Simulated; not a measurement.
**GeNH2 (quartet): correlated methods under varied settings at distance Ge1–N2 = 4.266 Å**

Aim: run GeNH2 (quartet) at one geometry under a spread of methods and options, and see what each costs and gives.

Program: an electronic-structure code, Gaussian basis. Level of theory: the settings change from run to run. These are calculated values, not measurements.

32 further runs of the same task are left out: 4 for a known fault of the program, 3 for a mislabelled method, 17 that didn't finish, 8 set aside as unsound or not needed.

## Step 1: The system

The geometry derives from a PBE0/def2-TZVP stationary point (not a proven minimum). One bond is set to the value named and the two fragments are kept rigid. No spin-orbit coupling is included. The filled d shell of Ge may be among the frozen orbitals whatever the setting's name suggests; the logs give the count.

4 atoms, charge 0, spin multiplicity 4.

Atoms are counted from 1 here; the program's logs count them from 0.

Bond lengths: Ge1–H3 1.558 Å, N2–H4 1.027 Å.

Geometry (Å):

```xyz
4

Ge    0.0182    0.0889    0.7146
N    -0.1512   -0.3887   -3.5212
H     0.3001   -1.2738    1.4146
H     0.4898    0.2701   -3.9796
```

## Step 2: MP2 on ROHF/def2-mTZVP

Contents of in.yaml:

```yaml
crystal:
  periodic: [false, false, false]
  atoms:
    - {symbol: Ge, position_ang: [0.018200, 0.088874, 0.714568]}
    - {symbol: N, position_ang: [-0.151231, -0.388677, -3.521231]}
    - {symbol: H, position_ang: [0.300137, -1.273829, 1.414614]}
    - {symbol: H, position_ang: [0.489795, 0.270102, -3.979613]}
basis:
  gaussian: {orbitals: def2-mTZVP}
magnetization: {spin_polarized: false, initial_magnetization: 3}
correlation: {method: mp2, electrons: valence}
scf: {lower_state_search: off}
```

Started as:

```sh
dft run in.yaml --threads 1 --pin off --events-out ev --progress --plain --max-ram 2393MiB
```

The program printed:

```text
Functional definition: HF
  name "HF"
  cite "Fock, Z. Phys. 61, 126 (1930) doi:10.1007/BF01340294"
  parent pbe
  exchange = exact_x
  correlation = 0
these checks for a lower state are left out or cut short: stability, starts, cluster_reference, orbital_swaps, neighbouring_geometries, increment
565 factors; integrals over basis functions are off by at most 1.2e-3 eV
mean field evaluation 1: about -57973.8588 eV, gradient 3.0e1 eV
mean field evaluation 2: about -57973.8592 eV, gradient 3.0e1 eV
mean field evaluation 4: about -57973.7821 eV, gradient 2.9e1 eV
mean field evaluation 8: about -57983.4011 eV, gradient 6.0e0 eV
mean field evaluation 16: about -57983.6013 eV, gradient 5.6e-2 eV
mean field -57983.60463609 eV, -2130.8581676775 hartree, gradient 1.3e-6 eV, S^2 3.750000; 0 other end points of the search recorded, 0 dependent functions left out
10 core orbitals not correlated: weight in the atoms' cores, before any rotation towards them, 1.000 or more for the frozen orbitals, at most 0.000 for the correlated occupied ones
reference -57983.60463609 eV, -2130.8581676775 hartree; 12, 9 occupied and 39, 42 virtual orbitals, 565 factors
second order -7.77251379 eV of doubles, -0.17665968 eV of singles
Total energy: -57991.55380956 eV, -2131.1502944144 hartree
Checks for a lower state left out: stability, starts, cluster_reference, orbital_swaps, neighbouring_geometries, increment
```

It took 0.69 s on 1 thread of Arm Neoverse V1, shared host.

## Step 3: CCSD on UHF/6-31G

in.yaml: that of step 2 with these lines changed.

```diff
@@ -8,5 +8,5 @@
 basis:
-  gaussian: {orbitals: def2-mTZVP}
-magnetization: {spin_polarized: false, initial_magnetization: 3}
-correlation: {method: mp2, electrons: valence}
-scf: {lower_state_search: off}
+  gaussian: {orbitals: 6-31G}
+magnetization: {spin_polarized: true, initial_magnetization: 3}
+correlation: {method: ccsd, electrons: outside_noble_gas}
+output: {forces: true}
```

Same command.

The program printed (excerpt; [...] marks lines left out):

```text
Functional definition: HF
  name "HF"
  cite "Fock, Z. Phys. 61, 126 (1930) doi:10.1007/BF01340294"
  parent pbe
[...]
446 factors; integrals over basis functions are off by at most 5.9e-4 eV
[...]
mean field -57973.72513860 eV, -2130.4951028412 hartree, gradient 1.5e-6 eV, S^2 3.765708; 12 other end points of the search recorded, 0 dependent functions left out
determinant -57973.72513860 eV, -2130.4951028412 hartree, with singles and doubles -57976.78476175 eV, -2130.6075419182 hartree
determinant -57973.66101467 eV, -2130.4927463305 hartree, with singles and doubles -57976.72005466 eV, -2130.6051639766 hartree
determinant -57971.54742467 eV, -2130.4150733305 hartree, with singles and doubles -57974.90707194 eV, -2130.5385380905 hartree
determinant -57971.52963586 eV, -2130.4144196039 hartree, with singles and doubles -57974.95109455 eV, -2130.5401558914 hartree
[...]
15 core orbitals not correlated: weight in the atoms' cores, before any rotation towards them, 0.999 or more for the frozen orbitals, at most 0.001 for the correlated occupied ones
reference -57973.72513860 eV, -2130.4951028412 hartree; 7, 4 occupied and 20, 23 virtual orbitals, 446 factors
second order -2.36667169 eV of doubles, -0.00000000 eV of singles
cycle   1  -3.09090523 eV  change    4.3e-7 eV  update   6.9e-6
[...]
cycle  13  -3.09090414 eV  change   -2.5e-9 eV  update   2.2e-8
[...]
Total energy: -57976.81604273 eV, -2130.6086914731 hartree
Atom 0 at     0.018200     0.088874     0.714568 Å, force    -0.215246     1.044601    -0.571951 eV/Å
Atom 1 at    -0.151231    -0.388677    -3.521231 Å, force    -0.746583    -0.783822     0.620405 eV/Å
Atom 2 at     0.300137    -1.273829     1.414614 Å, force     0.208715    -1.048089     0.520956 eV/Å
Atom 3 at     0.489795     0.270102    -3.979613 Å, force     0.753114     0.787310    -0.569410 eV/Å
Dipole moment:     0.247251     0.173773    -0.168720 e Å
```

Run time: 9 s. Hardware: 1 thread of Arm Neoverse V1, shared host.

From the report: ⟨S²⟩ of the determinant 3.766 (pure quartet: 3.75); correlation -3.0909 eV; T1 0.009; largest double amplitude 0.07.

## Step 4: BCCD on ROHF/STO-3G

in.yaml: that of step 3 with these lines changed.

```diff
@@ -8,5 +8,5 @@
 basis:
-  gaussian: {orbitals: 6-31G}
-magnetization: {spin_polarized: true, initial_magnetization: 3}
-correlation: {method: ccsd, electrons: outside_noble_gas}
+  gaussian: {orbitals: STO-3G}
+magnetization: {spin_polarized: false, initial_magnetization: 3}
+correlation: {method: bccd, electrons: all, diis_vectors: 12}
 output: {forces: true}
```

Same command.

The program printed (excerpt; [...] marks lines left out):

```text
Functional definition: HF
  name "HF"
  cite "Fock, Z. Phys. 61, 126 (1930) doi:10.1007/BF01340294"
  parent pbe
[...]
254 factors; integrals over basis functions are off by at most 4.8e-5 eV
[...]
mean field -57320.24097644 eV, -2106.4800028296 hartree, gradient 9.2e-9 eV, S^2 3.750000; 7 other end points of the search recorded, 0 dependent functions left out
[...]
determinant -57320.24097644 eV, -2106.4800028296 hartree, with singles and doubles -57321.89600316 eV, -2106.5408239396 hartree
determinant -57320.21942280 eV, -2106.4792107475 hartree, with singles and doubles -57321.87588905 eV, -2106.5400847595 hartree
determinant -57320.24097644 eV, -2106.4800028296 hartree, with singles and doubles -57321.89630145 eV, -2106.5408349015 hartree
determinant -57320.21942280 eV, -2106.4792107475 hartree, with singles and doubles -57321.87618365 eV, -2106.5400955861 hartree
reference -57320.24097644 eV, -2106.4800028296 hartree; 22, 19 occupied and 3, 6 virtual orbitals, 254 factors
second order -0.97077345 eV of doubles, -0.07220357 eV of singles
cycle   1  -1.65705576 eV  change   -1.7e-3 eV  update   2.6e-3
[...]
cycle  38  -1.65545384 eV  change    6.2e-9 eV  update   1.0e-8
[...]
Total energy: -57321.89643028 eV, -2106.5408396360 hartree
Atom 0 at     0.018200     0.088874     0.714568 Å, force     0.171126    -0.817633     0.406682 eV/Å
Atom 1 at    -0.151231    -0.388677    -3.521231 Å, force    -2.591527    -2.672114     1.883992 eV/Å
Atom 2 at     0.300137    -1.273829     1.414614 Å, force    -0.173212     0.816357    -0.424554 eV/Å
Atom 3 at     0.489795     0.270102    -3.979613 Å, force     2.593612     2.673391    -1.866120 eV/Å
Dipole moment:     0.169650     0.117201    -0.098863 e Å
```

Run time: 16 s. Hardware: 1 thread of Arm Neoverse V1, shared host.

From the report: correlation -1.6555 eV; largest double amplitude 0.09.

## Step 5: MP2 on UHF/cc-pVDZ

in.yaml: that of step 4 with these lines changed.

```diff
@@ -8,5 +8,4 @@
 basis:
-  gaussian: {orbitals: STO-3G}
-magnetization: {spin_polarized: false, initial_magnetization: 3}
-correlation: {method: bccd, electrons: all, diis_vectors: 12}
-output: {forces: true}
+  gaussian: {orbitals: cc-pVDZ}
+magnetization: {spin_polarized: true, initial_magnetization: 3}
+correlation: {method: mp2, electrons: all}
```

The command is unchanged.

The program printed:

```text
Functional definition: HF
  name "HF"
  cite "Fock, Z. Phys. 61, 126 (1930) doi:10.1007/BF01340294"
  parent pbe
  exchange = exact_x
  correlation = 0
552 factors; integrals over basis functions are off by at most 1.2e-3 eV
mean field evaluation 1: about -57982.1114 eV, gradient 9.3e0 eV
mean field evaluation 2: about -57982.1124 eV, gradient 9.3e0 eV
mean field evaluation 4: about -57982.8326 eV, gradient 7.4e-1 eV
mean field evaluation 8: about -57982.8425 eV, gradient 5.6e-2 eV
mean field evaluation 16: about -57982.8430 eV, gradient 1.5e-7 eV
mean field evaluation 32: about -57982.8368 eV, gradient 1.4e-1 eV
mean field -57982.84295022 eV, -2130.8301762379 hartree, gradient 1.5e-7 eV, S^2 3.774945; 6 other end points of the search recorded, 0 dependent functions left out
reference -57982.84295022 eV, -2130.8301762379 hartree; 22, 19 occupied and 29, 32 virtual orbitals, 552 factors
second order -5.20105408 eV of doubles, -0.00000000 eV of singles
Total energy: -57988.04400429 eV, -2131.0213114498 hartree
```

Wall time 2.1 s (1 thread of Arm Neoverse V1, shared host).

From the report: ⟨S²⟩ of the determinant 3.775 (pure quartet: 3.75).

## Step 6: MP2 on ROHF/cc-pVDZ

in.yaml: that of step 5 with these lines changed.

```diff
@@ -9,3 +9,5 @@
   gaussian: {orbitals: cc-pVDZ}
-magnetization: {spin_polarized: true, initial_magnetization: 3}
-correlation: {method: mp2, electrons: all}
+magnetization: {spin_polarized: false, initial_magnetization: 3}
+correlation: {method: mp2, electrons: valence}
+scf: {lower_state_search: off}
+output: {forces: true}
```

The command is unchanged.

The program printed (excerpt; [...] marks lines left out):

```text
Functional definition: HF
  name "HF"
  cite "Fock, Z. Phys. 61, 126 (1930) doi:10.1007/BF01340294"
  parent pbe
[...]
552 factors; integrals over basis functions are off by at most 1.2e-3 eV
[...]
mean field -57982.55922033 eV, -2130.8197493570 hartree, gradient 1.5e-6 eV, S^2 3.750000; 0 other end points of the search recorded, 0 dependent functions left out
10 core orbitals not correlated: weight in the atoms' cores, before any rotation towards them, 1.000 or more for the frozen orbitals, at most 0.000 for the correlated occupied ones
reference -57982.55922033 eV, -2130.8197493570 hartree; 12, 9 occupied and 29, 32 virtual orbitals, 552 factors
second order -5.03146616 eV of doubles, -0.17272731 eV of singles
[...]
Total energy: -57987.76341381 eV, -2131.0109999396 hartree
Atom 0 at     0.018200     0.088874     0.714568 Å, force    -0.093163     0.445454    -0.267898 eV/Å
Atom 1 at    -0.151231    -0.388677    -3.521231 Å, force    -0.445351    -0.466821     0.392655 eV/Å
Atom 2 at     0.300137    -1.273829     1.414614 Å, force     0.087999    -0.449434     0.218382 eV/Å
Atom 3 at     0.489795     0.270102    -3.979613 Å, force     0.450516     0.470801    -0.343139 eV/Å
Dipole moment:     0.204939     0.183888    -0.159350 e Å
Checks for a lower state left out: starts, cluster_reference, orbital_swaps, neighbouring_geometries, increment
```

It took 1.6 s on 1 thread of Arm Neoverse V1, shared host.

## Step 7: CCSD/cc-pVDZ

in.yaml: that of step 6 with these lines changed.

```diff
@@ -10,4 +10,4 @@
 magnetization: {spin_polarized: false, initial_magnetization: 3}
-correlation: {method: mp2, electrons: valence}
-scf: {lower_state_search: off}
+hamiltonian: {xc: {name: r2SCAN}}
+correlation: {method: ccsd, electrons: outside_noble_gas}
 output: {forces: true}
```

Launched as before.

The program printed (excerpt; [...] marks lines left out):

```text
Functional definition: r2SCAN
  name "r2SCAN"
  cite "Furness, Kaplan, Ning, Perdew & Sun, J. Phys. Chem. Lett. 11, 8208 (2020) doi:10.1021/acs.jpclett.0c02405"
  cite "Furness, Kaplan, Ning, Perdew & Sun, J. Phys. Chem. Lett. 11, 9248 (2020) doi:10.1021/acs.jpclett.0c03077"
  parent r2scan
[...]
552 factors; integrals over basis functions are off by at most 1.2e-3 eV
[...]
mean field -58032.89327119 eV, -2132.6694916084 hartree, gradient 2.8e-7 eV, S^2 3.750000; 3 other end points of the search recorded, 0 dependent functions left out
[...]
15 core orbitals not correlated: weight in the atoms' cores, before any rotation towards them, 0.999 or more for the frozen orbitals, at most 0.000 for the correlated occupied ones
reference -57982.19984436 eV, -2130.8065425336 hartree; 7, 4 occupied and 29, 32 virtual orbitals, 552 factors
second order -4.67061578 eV of doubles, -0.29112379 eV of singles
cycle   1  -5.72956696 eV  change   -7.7e-1 eV  update   6.1e-2
[...]
cycle  11  -5.99967591 eV  change   -1.6e-9 eV  update   1.9e-8
[...]
Total energy: -57988.19952026 eV, -2131.0270265564 hartree
Atom 0 at     0.018200     0.088874     0.714568 Å, force    -0.133450     0.639240    -0.364286 eV/Å
Atom 1 at    -0.151231    -0.388677    -3.521231 Å, force    -0.634927    -0.661017     0.524631 eV/Å
Atom 2 at     0.300137    -1.273829     1.414614 Å, force     0.128401    -0.643012     0.318179 eV/Å
Atom 3 at     0.489795     0.270102    -3.979613 Å, force     0.639976     0.664789    -0.478523 eV/Å
Dipole moment:     0.198338     0.188027    -0.159808 e Å
```

It took 23 s on 1 thread of Arm Neoverse V1, shared host.

From the report: correlation -5.9997 eV; T1 0.021; largest double amplitude 0.07. The orbitals are Kohn-Sham ones, so correlation energy and T1 don't compare with those on Hartree-Fock orbitals.

## Step 8: CCSD on UHF/6-31G*

in.yaml: that of step 7 with these lines changed.

```diff
@@ -8,6 +8,5 @@
 basis:
-  gaussian: {orbitals: cc-pVDZ}
-magnetization: {spin_polarized: false, initial_magnetization: 3}
-hamiltonian: {xc: {name: r2SCAN}}
+  gaussian: {orbitals: "6-31G*"}
+magnetization: {spin_polarized: true, initial_magnetization: 3}
 correlation: {method: ccsd, electrons: outside_noble_gas}
-output: {forces: true}
+accuracy: high
```

Same command.

The program printed (excerpt; [...] marks lines left out):

```text
Functional definition: HF
  name "HF"
  cite "Fock, Z. Phys. 61, 126 (1930) doi:10.1007/BF01340294"
  parent pbe
[...]
886 factors; integrals over basis functions are off by at most 2.0e-8 eV
[...]
mean field -57975.66675038 eV, -2130.5664557581 hartree, gradient 3.7e-8 eV, S^2 3.774444; 13 other end points of the search recorded, 0 dependent functions left out
determinant -57975.66675038 eV, -2130.5664557581 hartree, with singles and doubles -57980.88137480 eV, -2130.7580896711 hartree
determinant -57975.60989896 eV, -2130.5643665069 hartree, with singles and doubles -57980.82879904 eV, -2130.7561575475 hartree
determinant -57973.54539519 eV, -2130.4884973927 hartree, with singles and doubles -57978.55019573 eV, -2130.6724204201 hartree
determinant -57973.52870443 eV, -2130.4878840187 hartree, with singles and doubles -57978.54960800 eV, -2130.6723988216 hartree
[...]
determinant -57973.24101563 eV, -2130.4773116502 hartree, with singles and doubles -57978.51393524 eV, -2130.6710878717 hartree
determinant -57973.22911030 eV, -2130.4768741375 hartree, with singles and doubles -57978.51734799 eV, -2130.6712132883 hartree
determinant -57975.66675038 eV, -2130.5664557581 hartree, with singles and doubles -57980.88147519 eV, -2130.7580933601 hartree
determinant -57975.60989896 eV, -2130.5643665069 hartree, with singles and doubles -57980.82891784 eV, -2130.7561619133 hartree
15 core orbitals not correlated: weight in the atoms' cores, before any rotation towards them, 1.000 or more for the frozen orbitals, at most 0.000 for the correlated occupied ones
reference -57975.66675038 eV, -2130.5664557581 hartree; 7, 4 occupied and 32, 35 virtual orbitals, 886 factors
second order -4.14944760 eV of doubles, -0.00000000 eV of singles
cycle   1  -5.21472970 eV  change   -4.9e-6 eV  update   6.1e-6
[...]
cycle  31  -5.21473164 eV  change  -1.4e-10 eV  update   1.1e-9
Total energy: -57980.88148202 eV, -2130.7580936111 hartree
```

Wall time 23 s (1 thread of Arm Neoverse V1, shared host).

From the report: ⟨S²⟩ of the determinant 3.774 (pure quartet: 3.75); correlation -5.2147 eV; T1 0.011; largest double amplitude 0.07.

## Step 9: NEVPT2(3,9)/6-31G*

in.yaml: that of step 8 with these lines changed.

```diff
@@ -9,4 +9,4 @@
   gaussian: {orbitals: "6-31G*"}
-magnetization: {spin_polarized: true, initial_magnetization: 3}
-correlation: {method: ccsd, electrons: outside_noble_gas}
-accuracy: high
+magnetization: {spin_polarized: false, initial_magnetization: 3}
+correlation: {method: sc_nevpt2, electrons: outside_noble_gas, active_space: {window: {electrons: 3, orbitals: 9}}}
+output: {forces: true}
```

The command is unchanged.

The program printed (excerpt; [...] marks lines left out):

```text
Functional definition: HF
  name "HF"
  cite "Fock, Z. Phys. 61, 126 (1930) doi:10.1007/BF01340294"
  parent pbe
[...]
510 factors; integrals over basis functions are off by at most 5.3e-4 eV
[...]
mean field -57975.38093234 eV, -2130.5559521389 hartree, gradient 1.7e-6 eV, S^2 3.750000; 4 other end points of the search recorded, 0 dependent functions left out
reference -57975.38093234 eV, -2130.5559521389 hartree; 22, 19 occupied and 32, 35 virtual orbitals, 510 factors
state -57975.57639906 eV, -2130.5631354085 hartree
state -57975.57639906 eV, -2130.5631354085 hartree; corrected -57979.92069491 eV, -2130.7227853362 hartree
WARN: 2 active orbitals are nearly empty or full. The corrections depend on them more than the energy does, and are more stable in an active space without them
[...]
Total energy: -57979.92069491 eV, -2130.7227853362 hartree
Atom 0 at     0.018200     0.088874     0.714568 Å, force    -0.129756     0.662286    -0.358817 eV/Å
Atom 1 at    -0.151231    -0.388677    -3.521231 Å, force    -0.252213    -0.290226     0.263520 eV/Å
Atom 2 at     0.300137    -1.273829     1.414614 Å, force     0.122278    -0.670513     0.344878 eV/Å
Atom 3 at     0.489795     0.270102    -3.979613 Å, force     0.259691     0.298453    -0.249581 eV/Å
Dipole moment:     0.231681     0.147596    -0.147175 e Å
```

Run time: 22 s. Hardware: 1 thread of Arm Neoverse V1, shared host.

From the report: 84 determinants; active occupations 1.00, 1.00, 1.00, 0.00, 0.00, 0.00, 0.00, 0.00, 0.00. The report marks this result as in doubt.

## Step 10: MP2 on ROHF/def2-mTZVP

in.yaml: that of step 9 with these lines changed.

```diff
@@ -8,5 +8,4 @@
 basis:
-  gaussian: {orbitals: "6-31G*"}
+  gaussian: {orbitals: def2-mTZVP}
 magnetization: {spin_polarized: false, initial_magnetization: 3}
-correlation: {method: sc_nevpt2, electrons: outside_noble_gas, active_space: {window: {electrons: 3, orbitals: 9}}}
-output: {forces: true}
+correlation: {method: mp2, electrons: outside_noble_gas}
```

Launched as before.

The program printed (excerpt; [...] marks lines left out):

```text
Functional definition: HF
  name "HF"
  cite "Fock, Z. Phys. 61, 126 (1930) doi:10.1007/BF01340294"
  parent pbe
[...]
565 factors; integrals over basis functions are off by at most 1.2e-3 eV
[...]
mean field -57983.60463609 eV, -2130.8581676775 hartree, gradient 1.3e-6 eV, S^2 3.750000; 6 other end points of the search recorded, 0 dependent functions left out
[...]
15 core orbitals not correlated: weight in the atoms' cores, before any rotation towards them, 1.000 or more for the frozen orbitals, at most 0.000 for the correlated occupied ones
reference -57983.60463609 eV, -2130.8581676775 hartree; 7, 4 occupied and 39, 42 virtual orbitals, 565 factors
second order -4.53129657 eV of doubles, -0.17389372 eV of singles
Total energy: -57988.30982638 eV, -2131.0310802314 hartree
```

Run time: 7 s. Hardware: 1 thread of Arm Neoverse V1, shared host.

## Step 11: All runs side by side

Where basis and cores are those of an earlier UCCSDT(Q)/cc-pVDZ run (-57988.5302 eV), and the state is the same kind, the miss against it is given. † marks a result that the program doubts.

```
                            level         correlated  functions  energy (eV)  from UCCSDT(Q) (meV)    time
           MP2 on ROHF/def2-mTZVP            valence         61  -57991.5538                        0.69 s
                CCSD on UHF/6-31G  outside noble gas         42  -57976.8160                           9 s
              BCCD on ROHF/STO-3G                all         25  -57321.8964                          16 s
               MP2 on UHF/cc-pVDZ                all         51  -57988.0440                         2.1 s
              MP2 on ROHF/cc-pVDZ            valence         51  -57987.7634                         1.6 s
CCSD/cc-pVDZ (on r2SCAN orbitals)  outside noble gas         51  -57988.1995                 330.7    23 s
               CCSD on UHF/6-31G*  outside noble gas         54  -57980.8815                          23 s
             NEVPT2(3,9)/6-31G* †  outside noble gas         54  -57979.9207                          22 s
           MP2 on ROHF/def2-mTZVP  outside noble gas         61  -57988.3098                           7 s
```

## Step 12: Results

| quantity | value |
| --- | --- |
| runs | 9 |
| quickest | MP2 on ROHF/def2-mTZVP, 0.69 s |
| slowest | CCSD/cc-pVDZ (on r2SCAN orbitals), 23 s |

What this shows: Total energies in different bases, with other cores or another treatment of relativity can't be set against each other. CCSD/cc-pVDZ (on r2SCAN orbitals) took 33 times as long as MP2 on ROHF/def2-mTZVP; the jobs differ in more than the method. Cores frozen from Kohn-Sham orbitals shift the total energy.
